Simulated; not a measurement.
**GaH4+ (singlet): from Hartree-Fock to the top rungs at distance Ga1–H2 = 2.391 Å, cc-pVDZ**

How much of the correlation energy of GaH4+ (singlet) does each wave-function method recover here?

Computed with an electronic-structure code, Gaussian basis. Level: cc-pVDZ, core rule «outside noble gas», up to 14 orbitals frozen.

The runs, in order: UHF; CCSD(T) on RHF; CCSD(T) on UHF; BCCD(T) on RHF; CISD; CCSDT(Q) on RHF; CCSDT(Q) on UHF; CASSCF and MRCISD+Q, 2 electrons in 2 orbitals; CASSCF and NEVPT2, 2 electrons in 2 orbitals; Full CI.

35 further runs of the same task are left out: 22 for a known fault of the program, 10 that didn't finish, 3 set aside as unsound or not needed.

## (1) The geometry

The geometry derives from a PBE0/def2-TZVP stationary point (not a proven minimum). One bond is set to the value named and the two fragments are kept rigid. No spin-orbit coupling is included. The filled d shell of Ga may be among the frozen orbitals whatever the setting's name suggests; the logs give the count.

5 atoms, charge 1, spin multiplicity 1.

Atoms are counted from 1 here; the program's logs count them from 0.

Bond lengths: Ga1–H4 1.527 Å, H3–H5 0.765 Å.

In the tables R marks a restricted determinant and U an unrestricted one; 'pair' is the active space of 2 electrons in 2 orbitals; energies count from the table's Hartree-Fock row.

## (2) UHF

in.yaml reads:

```yaml
crystal:
  periodic: [false, false, false]
  atoms:
    - {symbol: Ga, position_ang: [0.000000, -0.011751, -0.054091]}
    - {symbol: H, position_ang: [0.000000, 2.368787, -0.277513]}
    - {symbol: H, position_ang: [0.000000, 0.370771, 2.107993]}
    - {symbol: H, position_ang: [0.000000, -1.532424, -0.196812]}
    - {symbol: H, position_ang: [0.000000, -0.394273, 2.107993]}
basis:
  gaussian: {orbitals: cc-pVDZ}
total_charge: 1
magnetization: {spin_polarized: true, initial_magnetization: 0}
hamiltonian: {xc: hf}
output: {orbitals: {seedname: orbitals}}
```

Run with:

```sh
$ dft run in.yaml --threads 1 --pin off --events-out ev --progress --plain --max-ram 2393MiB
```

The log of the run:

```text
Functional definition: HF
  name "HF"
  cite "Fock, Z. Phys. 61, 126 (1930) doi:10.1007/BF01340294"
  parent pbe
  exchange = exact_x
  correlation = 0
492 factors; integrals over basis functions are off by at most 1.5e-3 eV
mean field evaluation 1: about -52384.8428 eV, gradient 5.6e0 eV
mean field evaluation 2: about -52384.8487 eV, gradient 5.6e0 eV
mean field evaluation 4: about -52385.3153 eV, gradient 2.4e-1 eV
mean field evaluation 8: about -52385.3157 eV, gradient 5.5e-4 eV
mean field evaluation 16: about -52385.7653 eV, gradient 2.2e-2 eV
mean field evaluation 32: about -52384.4536 eV, gradient 6.6e0 eV
mean field -52385.76535288 eV, -1925.1413683714 hartree, gradient 1.9e-5 eV, S^2 0.613796; 2 other end points of the search recorded, 0 dependent functions left out
reference -52385.76535288 eV, -1925.1413683714 hartree; 17, 17 occupied and 30, 30 virtual orbitals, 492 factors
Total energy: -52385.76535288 eV, -1925.1413683714 hartree
```

Run time: 0.78 s. Hardware: 1 thread of Arm Neoverse V1, shared host.

From the report: ⟨S²⟩ of the determinant 0.614 (pure singlet: 0.00). The determinant is far from a pure spin state, so its energy mixes those of several spin states (harmless only where they are near-degenerate, as at dissociation).

The unrestricted solution breaks the spin symmetry, so the restricted determinant is unstable here.

## (3) CCSD(T) on RHF

in.yaml, as its differences from that of step 2:

```diff
@@ -11,4 +11,3 @@
 total_charge: 1
-magnetization: {spin_polarized: true, initial_magnetization: 0}
-hamiltonian: {xc: hf}
-output: {orbitals: {seedname: orbitals}}
+magnetization: {spin_polarized: false}
+correlation: {method: ccsd_t, electrons: outside_noble_gas}
```

Launched as before.

The log of the run, shortened:

```text
Functional definition: HF
  name "HF"
  cite "Fock, Z. Phys. 61, 126 (1930) doi:10.1007/BF01340294"
  parent pbe
[...]
492 factors; integrals over basis functions are off by at most 1.5e-3 eV
[...]
mean field -52385.31566690 eV, -1925.1248427162 hartree, gradient 8.8e-7 eV, S^2 0.000000; 0 other end points of the search recorded, 0 dependent functions left out; unrestricted orbitals would lower it
14 core orbitals not correlated: weight in the atoms' cores, before any rotation towards them, 0.999 or more for the frozen orbitals, at most 0.001 for the correlated occupied ones
reference -52385.31566690 eV, -1925.1248427162 hartree; 3, 3 occupied and 30, 30 virtual orbitals, 492 factors
second order -2.36071421 eV of doubles, -0.00000000 eV of singles
cycle   1  -2.93117980 eV  change   -5.7e-1 eV  update   8.3e-2
[...]
cycle  10  -3.32848935 eV  change   -1.1e-6 eV  update   4.6e-6
perturbative correction -0.05849892 eV, -0.0021497958 hartree
Total energy: -52388.70265517 eV, -1925.2493122396 hartree
```

Wall time 0.66 s (1 thread of Arm Neoverse V1, shared host).

From the report: correlation -3.3870 eV; T1 0.020; largest double amplitude 0.27.

## (4) CCSD(T) on UHF

in.yaml, as its differences from that of step 3:

```diff
@@ -11,3 +11,3 @@
 total_charge: 1
-magnetization: {spin_polarized: false}
+magnetization: {spin_polarized: true, initial_magnetization: 0}
 correlation: {method: ccsd_t, electrons: outside_noble_gas}
```

Same command.

The log of the run, shortened:

```text
Functional definition: HF
  name "HF"
  cite "Fock, Z. Phys. 61, 126 (1930) doi:10.1007/BF01340294"
  parent pbe
[...]
492 factors; integrals over basis functions are off by at most 1.5e-3 eV
[...]
mean field -52385.76535288 eV, -1925.1413683714 hartree, gradient 1.0e-6 eV, S^2 0.613795; 4 other end points of the search recorded, 0 dependent functions left out
determinant -52385.76535288 eV, -1925.1413683714 hartree, with singles and doubles -52388.58949372 eV, -1925.2451536329 hartree
determinant -52385.31566690 eV, -1925.1248427162 hartree, with singles and doubles -52388.70553128 eV, -1925.2494179345 hartree
14 core orbitals not correlated: weight in the atoms' cores, before any rotation towards them, 0.998 or more for the frozen orbitals, at most 0.001 for the correlated occupied ones
reference -52385.76535288 eV, -1925.1413683714 hartree; 3, 3 occupied and 30, 30 virtual orbitals, 492 factors
second order -1.75302190 eV of doubles, -0.00000000 eV of singles
cycle   1  -2.79818619 eV  change   -1.3e-1 eV  update   2.7e-2
[...]
cycle  12  -2.83757913 eV  change   -5.5e-6 eV  update   6.1e-6
perturbative correction -0.06944334 eV, -0.0025519955 hartree
Total energy: -52388.67237535 eV, -1925.2481994766 hartree
```

It took 1.8 s on 1 thread of Arm Neoverse V1, shared host.

From the report: ⟨S²⟩ of the determinant 0.614 (pure singlet: 0.00); correlation -2.9070 eV; T1 0.110; largest double amplitude 0.30. The determinant is far from a pure spin state, so its energy mixes those of several spin states (harmless only where they are near-degenerate, as at dissociation).

## (5) BCCD(T) on RHF

in.yaml, as its differences from that of step 4:

```diff
@@ -11,3 +11,3 @@
 total_charge: 1
-magnetization: {spin_polarized: true, initial_magnetization: 0}
-correlation: {method: ccsd_t, electrons: outside_noble_gas}
+magnetization: {spin_polarized: false}
+correlation: {method: bccd_t, electrons: outside_noble_gas}
```

Same command.

The log of the run, shortened:

```text
Functional definition: HF
  name "HF"
  cite "Fock, Z. Phys. 61, 126 (1930) doi:10.1007/BF01340294"
  parent pbe
[...]
492 factors; integrals over basis functions are off by at most 1.5e-3 eV
[...]
mean field -52385.31566690 eV, -1925.1248427162 hartree, gradient 8.8e-7 eV, S^2 0.000000; 0 other end points of the search recorded, 0 dependent functions left out; unrestricted orbitals would lower it
14 core orbitals not correlated: weight in the atoms' cores, before any rotation towards them, 0.999 or more for the frozen orbitals, at most 0.001 for the correlated occupied ones
reference -52385.31566690 eV, -1925.1248427162 hartree; 3, 3 occupied and 30, 30 virtual orbitals, 492 factors
second order -2.36071421 eV of doubles, -0.00000000 eV of singles
cycle   1  -2.94324134 eV  change   -5.8e-1 eV  update   8.3e-2
[...]
cycle  11  -3.32939695 eV  change    1.5e-6 eV  update   2.1e-6
perturbative correction -0.05921085 eV, -0.0021759586 hartree
Total energy: -52388.70427470 eV, -1925.2493717562 hartree
```

Wall time 0.78 s (1 thread of Arm Neoverse V1, shared host).

From the report: correlation -3.3886 eV; largest double amplitude 0.27.

## (6) CISD

in.yaml, as its differences from that of step 5:

```diff
@@ -11,3 +11,2 @@
 total_charge: 1
-magnetization: {spin_polarized: false}
-correlation: {method: bccd_t, electrons: outside_noble_gas}
+correlation: {active_space: {ras: {orbitals: [3, 0, 30], electrons: 6, max_holes: 2, max_particles: 2}, fixed_orbitals: true}}
```

Launched as before.

The log of the run:

```text
Functional definition: HF
  name "HF"
  cite "Fock, Z. Phys. 61, 126 (1930) doi:10.1007/BF01340294"
  parent pbe
  exchange = exact_x
  correlation = 0
492 factors; integrals over basis functions are off by at most 1.5e-3 eV
mean field evaluation 1: about -52384.8428 eV, gradient 7.9e0 eV
mean field evaluation 2: about -52384.8487 eV, gradient 7.9e0 eV
mean field evaluation 4: about -52385.3153 eV, gradient 3.4e-1 eV
mean field evaluation 8: about -52385.3157 eV, gradient 4.9e-5 eV
mean field -52385.31566690 eV, -1925.1248427162 hartree, gradient 8.8e-7 eV, S^2 0.000000; 0 other end points of the search recorded, 0 dependent functions left out
reference -52385.31566690 eV, -1925.1248427162 hartree; 17, 17 occupied and 30, 30 virtual orbitals, 492 factors
state -52388.44156128 eV, -1925.2397172161 hartree
Total energy: -52388.44156128 eV, -1925.2397172161 hartree
```

Run time: 0.75 s. Hardware: 1 thread of Arm Neoverse V1, shared host.

From the report: 6,619 determinants.

## (7) CCSDT(Q) on RHF

in.yaml, as its differences from that of step 6:

```diff
@@ -11,2 +11,3 @@
 total_charge: 1
-correlation: {active_space: {ras: {orbitals: [3, 0, 30], electrons: 6, max_holes: 2, max_particles: 2}, fixed_orbitals: true}}
+magnetization: {spin_polarized: false}
+correlation: {method: ccsdt_q, electrons: outside_noble_gas}
```

Launched as before.

The log of the run, shortened:

```text
Functional definition: HF
  name "HF"
  cite "Fock, Z. Phys. 61, 126 (1930) doi:10.1007/BF01340294"
  parent pbe
[...]
905 factors; integrals over basis functions are off by at most 2.6e-7 eV
[...]
mean field -52385.31573901 eV, -1925.1248453661 hartree, gradient 2.7e-6 eV, S^2 0.000000; 0 other end points of the search recorded, 0 dependent functions left out; unrestricted orbitals would lower it
14 core orbitals not correlated: weight in the atoms' cores, before any rotation towards them, 0.999 or more for the frozen orbitals, at most 0.001 for the correlated occupied ones
reference -52385.31573901 eV, -1925.1248453661 hartree; 3, 3 occupied and 30, 30 virtual orbitals, 905 factors
second order -2.36076717 eV of doubles, -0.00000000 eV of singles
cycle   1  -2.93118909 eV  change   -5.7e-1 eV  update   8.5e-2
[...]
cycle  15  -3.40717694 eV  change   -6.1e-8 eV  update   9.2e-8
perturbative correction -0.00206656 eV, -0.0000759447 hartree
Total energy: -52388.72498251 eV, -1925.2501327539 hartree
```

Run time: 2.4 s. Hardware: 1 thread of Arm Neoverse V1, shared host.

From the report: correlation -3.4092 eV; T1 0.022; largest double amplitude 0.28.

## (8) CCSDT(Q) on UHF

in.yaml, as its differences from that of step 7:

```diff
@@ -11,3 +11,3 @@
 total_charge: 1
-magnetization: {spin_polarized: false}
+magnetization: {spin_polarized: true, initial_magnetization: 0}
 correlation: {method: ccsdt_q, electrons: outside_noble_gas}
```

The command is unchanged.

The log of the run, shortened:

```text
Functional definition: HF
  name "HF"
  cite "Fock, Z. Phys. 61, 126 (1930) doi:10.1007/BF01340294"
  parent pbe
[...]
905 factors; integrals over basis functions are off by at most 2.6e-7 eV
[...]
mean field -52385.76543279 eV, -1925.1413713079 hartree, gradient 1.9e-6 eV, S^2 0.613799; 4 other end points of the search recorded, 0 dependent functions left out
determinant -52385.76543279 eV, -1925.1413713079 hartree, with singles and doubles -52388.58959229 eV, -1925.2451572552 hartree
determinant -52385.31573901 eV, -1925.1248453661 hartree, with singles and doubles -52388.70562845 eV, -1925.2494215054 hartree
14 core orbitals not correlated: weight in the atoms' cores, before any rotation towards them, 0.998 or more for the frozen orbitals, at most 0.001 for the correlated occupied ones
reference -52385.76543279 eV, -1925.1413713079 hartree; 3, 3 occupied and 30, 30 virtual orbitals, 905 factors
second order -1.75305216 eV of doubles, -0.00000000 eV of singles
cycle   1  -2.17987997 eV  change   -4.3e-1 eV  update   6.6e-2
[...]
cycle  21  -2.94714680 eV  change   -8.2e-8 eV  update   5.5e-8
perturbative correction -0.00353759 eV, -0.0001300039 hartree
Total energy: -52388.71611718 eV, -1925.2498069592 hartree
```

Wall time 9 s (1 thread of Arm Neoverse V1, shared host).

From the report: ⟨S²⟩ of the determinant 0.614 (pure singlet: 0.00); correlation -2.9507 eV; T1 0.122; largest double amplitude 0.34. The determinant is far from a pure spin state, so its energy mixes those of several spin states (harmless only where they are near-degenerate, as at dissociation).

## (9) CASSCF and MRCISD+Q, 2 electrons in 2 orbitals

in.yaml, as its differences from that of step 8:

```diff
@@ -11,3 +11,2 @@
 total_charge: 1
-magnetization: {spin_polarized: true, initial_magnetization: 0}
-correlation: {method: ccsdt_q, electrons: outside_noble_gas}
+correlation: {method: fic_mrcisd_q, electrons: outside_noble_gas, active_space: {window: {electrons: 2, orbitals: 2}}}
```

Launched as before.

The log of the run, shortened:

```text
Functional definition: HF
  name "HF"
  cite "Fock, Z. Phys. 61, 126 (1930) doi:10.1007/BF01340294"
  parent pbe
[...]
492 factors; integrals over basis functions are off by at most 1.5e-3 eV
[...]
mean field -52385.31566690 eV, -1925.1248427162 hartree, gradient 8.8e-7 eV, S^2 0.000000; 0 other end points of the search recorded, 0 dependent functions left out; unrestricted orbitals would lower it
reference -52385.31566690 eV, -1925.1248427162 hartree; 17, 17 occupied and 30, 30 virtual orbitals, 492 factors
state -52386.45632872 eV, -1925.1667612649 hartree
contracted CI cycle   1: correlation 0.00000000 eV, 0.0000000000 hartree, residual 1.11e1 eV
contracted CI cycle   2: correlation -2.10370229 eV, -0.0773096331 hartree, residual 1.85e0 eV
contracted CI cycle   3: correlation -2.16866339 eV, -0.0796969098 hartree, residual 4.57e-1 eV
contracted CI cycle   4: correlation -2.17480645 eV, -0.0799226630 hartree, residual 2.03e-1 eV
contracted CI cycle   5: correlation -2.17580184 eV, -0.0799592426 hartree, residual 7.71e-2 eV
contracted CI cycle   6: correlation -2.17593734 eV, -0.0799642223 hartree, residual 2.88e-2 eV
contracted CI cycle   7: correlation -2.17595501 eV, -0.0799648717 hartree, residual 9.04e-3 eV
contracted CI cycle   8: correlation -2.17595654 eV, -0.0799649279 hartree, residual 2.84e-3 eV
contracted CI cycle   9: correlation -2.17595669 eV, -0.0799649335 hartree, residual 8.07e-4 eV
state -52386.45632872 eV, -1925.1667612649 hartree; corrected -52388.74850109 eV, -1925.2509970458 hartree
Total energy: -52388.74850109 eV, -1925.2509970458 hartree
```

Run time: 1.1 s. Hardware: 1 thread of Arm Neoverse V1, shared host.

From the report: 4 determinants; active occupations 1.81, 0.19.

## (10) CASSCF and NEVPT2, 2 electrons in 2 orbitals

in.yaml, as its differences from that of step 9:

```diff
@@ -11,2 +11,2 @@
 total_charge: 1
-correlation: {method: fic_mrcisd_q, electrons: outside_noble_gas, active_space: {window: {electrons: 2, orbitals: 2}}}
+correlation: {method: sc_nevpt2, electrons: outside_noble_gas, active_space: {window: {electrons: 2, orbitals: 2}}}
```

Launched as before.

The log of the run:

```text
Functional definition: HF
  name "HF"
  cite "Fock, Z. Phys. 61, 126 (1930) doi:10.1007/BF01340294"
  parent pbe
  exchange = exact_x
  correlation = 0
492 factors; integrals over basis functions are off by at most 1.5e-3 eV
mean field evaluation 1: about -52384.8428 eV, gradient 7.9e0 eV
mean field evaluation 2: about -52384.8487 eV, gradient 7.9e0 eV
mean field evaluation 4: about -52385.3153 eV, gradient 3.4e-1 eV
mean field evaluation 8: about -52385.3157 eV, gradient 4.9e-5 eV
mean field -52385.31566690 eV, -1925.1248427162 hartree, gradient 8.8e-7 eV, S^2 0.000000; 0 other end points of the search recorded, 0 dependent functions left out; unrestricted orbitals would lower it
reference -52385.31566690 eV, -1925.1248427162 hartree; 17, 17 occupied and 30, 30 virtual orbitals, 492 factors
state -52386.45632872 eV, -1925.1667612649 hartree
state -52386.45632872 eV, -1925.1667612649 hartree; corrected -52388.11150801 eV, -1925.2275879820 hartree
Total energy: -52388.11150801 eV, -1925.2275879820 hartree
```

It took 0.87 s on 1 thread of Arm Neoverse V1, shared host.

From the report: 4 determinants; active occupations 1.81, 0.19.

## (11) Full CI

in.yaml, as its differences from that of step 10:

```diff
@@ -11,2 +11,2 @@
 total_charge: 1
-correlation: {method: sc_nevpt2, electrons: outside_noble_gas, active_space: {window: {electrons: 2, orbitals: 2}}}
+correlation: {method: fci, electrons: outside_noble_gas}
```

Same command.

The log of the run:

```text
Functional definition: HF
  name "HF"
  cite "Fock, Z. Phys. 61, 126 (1930) doi:10.1007/BF01340294"
  parent pbe
  exchange = exact_x
  correlation = 0
905 factors; integrals over basis functions are off by at most 2.6e-7 eV
mean field evaluation 1: about -52384.8392 eV, gradient 7.9e0 eV
mean field evaluation 2: about -52384.8481 eV, gradient 7.9e0 eV
mean field evaluation 4: about -52385.3153 eV, gradient 3.4e-1 eV
mean field evaluation 8: about -52385.3157 eV, gradient 7.5e-5 eV
mean field -52385.31573901 eV, -1925.1248453661 hartree, gradient 2.7e-6 eV, S^2 0.000000; 0 other end points of the search recorded, 0 dependent functions left out; unrestricted orbitals would lower it
mean field evaluation 16: about -52385.7654 eV, gradient 4.3e-2 eV
14 core orbitals not correlated: weight in the atoms' cores, before any rotation towards them, 0.999 or more for the frozen orbitals, at most 0.001 for the correlated occupied ones
reference -52385.31573901 eV, -1925.1248453661 hartree; 3, 3 occupied and 30, 30 virtual orbitals, 905 factors
state -52388.72569555 eV, -1925.2501589578 hartree
Total energy: -52388.72569555 eV, -1925.2501589578 hartree
```

Wall time 64 s (1 thread of Arm Neoverse V1, shared host); peak memory 1.3 GiB.

From the report: 15,031,936 determinants, symmetry A'.

## (12) Natural occupations

Natural occupations of the FCI state about the gap (report; correlated orbitals 1 to 10): 1.963, 1.948, 1.804, 0.184, 0.023, 0.018, 0.015, 0.013, 0.005, 0.005. The count of effectively unpaired electrons, Σ n²(2 − n)², is 0.26; a single determinant of this spin has 0.

## (13) All levels against the top one

The yardstick is full CI for this spin, exact in this basis with these frozen cores. Rows without a time come out of other runs: HF, MP2 and CCSD of CCSD(T), CCSDT of CCSDT(Q), CASSCF and MRCISD of the multireference runs.

Differences are taken before rounding.

| method | energy from the lowest RHF (meV) | from FCI (meV) | time |
| --- | --- | --- | --- |
| RHF | 0.0 | +3410.0 |  |
| UHF | -449.7 | +2960.3 |  |
| RMP2 | -2360.7 | +1049.3 |  |
| UMP2 | -2202.7 | +1207.3 |  |
| CISD | -3125.9 | +284.1 | 0.75 s |
| RCCSD | -3328.5 | +81.5 |  |
| UCCSD | -3287.3 | +122.8 |  |
| RCCSD(T) | -3387.0 | +23.0 | 0.66 s |
| UCCSD(T) | -3356.7 | +53.3 | 1.8 s |
| BCCD(T) | -3388.6 | +21.4 | 0.78 s |
| RCCSDT | -3407.2 | +2.8 |  |
| UCCSDT | -3396.9 | +13.1 |  |
| RCCSDT(Q) | -3409.3 | +0.7 | 2.4 s |
| UCCSDT(Q) | -3400.5 | +9.6 | 9 s |
| CASSCF pair | -1140.7 | +2269.4 |  |
| NEVPT2 pair | -2795.8 | +614.2 | 0.87 s |
| MRCISD pair | -3316.6 | +93.4 |  |
| MRCISD+Q pair | -3432.8 | -22.8 | 1.1 s |
| FCI | -3410.0 | 0 | 64 s |

Among the levels timed on like hardware and quicker than the yardstick, those that no quicker one beats, quickest first: RCCSD(T) (0.66 s, +23.0 meV); BCCD(T) (0.78 s, +21.4 meV); RCCSDT(Q) (2.4 s, +0.7 meV).

## (14) Summary of results

| quantity | value |
| --- | --- |
| FCI below the RHF energy | -3.4100 eV |
| RMP2 from FCI | +1049.3 meV |
| UMP2 from FCI | +1207.3 meV |
| RCCSD from FCI | +81.5 meV |
| RCCSD(T) from FCI | +23.0 meV |
| UCCSD(T) from FCI | +53.3 meV |
| RCCSDT(Q) from FCI | +0.7 meV |
| UCCSDT(Q) from FCI | +9.6 meV |
| NEVPT2 pair from FCI | +614.2 meV |
| MRCISD+Q pair from FCI | -22.8 meV |
| levels within 1 kcal/mol (43 meV) | RCCSD(T), BCCD(T), RCCSDT, UCCSDT, RCCSDT(Q), UCCSDT(Q), MRCISD+Q pair |
| T1 diagnostic | 0.020 |
| effectively unpaired electrons | 0.26 |

**Reading.** RCCSD(T) lands +23.0 meV from the yardstick (0.7 % of the correlation energy). CCSD(T) misses by +23.0 meV on the restricted determinant and by +53.3 meV on the unrestricted one; the two need not hold the same state or core. MRCISD+Q pair falls below full CI: the +Q correction isn't variational, and the cores differ from full CI's. The occupations show some static correlation. Of the multireference levels listed MRCISD+Q pair comes nearest in total energy (-22.8 meV), which doesn't show that its space is the better one. These misses are within one basis, not against nature.

For cost: RCCSDT(Q) gets within 0.7 meV in 2.4 s, where FCI took 64 s; the quickest level in the cost chart, RCCSD(T), takes 0.66 s and misses by 23.0 meV.
